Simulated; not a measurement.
# TaWC2: the cost of one run

Computed with an electronic-structure code (DFT PBE, scalar-relativistic, plane waves, PAW, unless a step's input says otherwise).

## 1. The system as given

It takes space group R-3m (No. 166, trigonal). The conventional cell has a = 3.144 Å, b = 3.144 Å, c = 15.305 Å, α = 90.00°, β = 90.00°, γ = 120.00°. Around Ta (site symmetry -3m) lie 6 C at 2.23 Å. Around W (site symmetry -3m) lie 6 C at 2.21 Å. C (site symmetry 3m) is surrounded by 3 W at 2.21 Å and 3 Ta at 2.23 Å.

Structure file:

```
Ta W C
1.0
     1.57186    0.90751    5.10162
    -1.57186    0.90751    5.10162
     0.00000   -1.81502    5.10162
Ta W C
1 1 2
Direct
  0.50000 0.50000 0.50000
  0.00000 0.00000 0.00000
  0.74907 0.74907 0.74907
  0.25093 0.25093 0.25093
```

The structure comes from the Materials Project (structure only).

## 2. A random distortion, cell strained

The change: strain xx, yy, zz, yz, xz, xy = +3.5, +3.4, +2.9, -0.3, +0.5, -0.1 %; atoms moved by 0.25 Å root mean square, at most 0.30 Å.

The input, input.yaml:

```yaml
crystal:
  lattice:
    - [1.6519104806, 0.9224726738, 5.2531128079]
    - [-1.601892546, 0.9242017145, 5.2373942565]
    - [0.0265063605, -1.8927420141, 5.2534483565]
  atoms:
    - { symbol: Ta, position: [0.4954790262, 0.4165150069, 0.5789872624] }
    - { symbol: W, position: [-0.0138505245, -0.0221210067, 0.0560298669] }
    - { symbol: C, position: [0.7157546874, 0.8148923213, 0.6761785786] }
    - { symbol: C, position: [0.3026136299, 0.2907168594, 0.1888042921] }
basis:
  ecutwfc: 420
kpoints:
  mp_grid: { grid: [14, 14, 14] }
hamiltonian:
  xc: pbe
scf:
  occupations: { method: gaussian, width: 0.1 }
output:
  forces: true
  stress: true
  eigenvalues: true
  populations: true
```

Q: Estimate wall time and peak memory on 1 thread of an Arm CPU, shared host.

About 2.5 min, with a peak of 1.2 GiB.
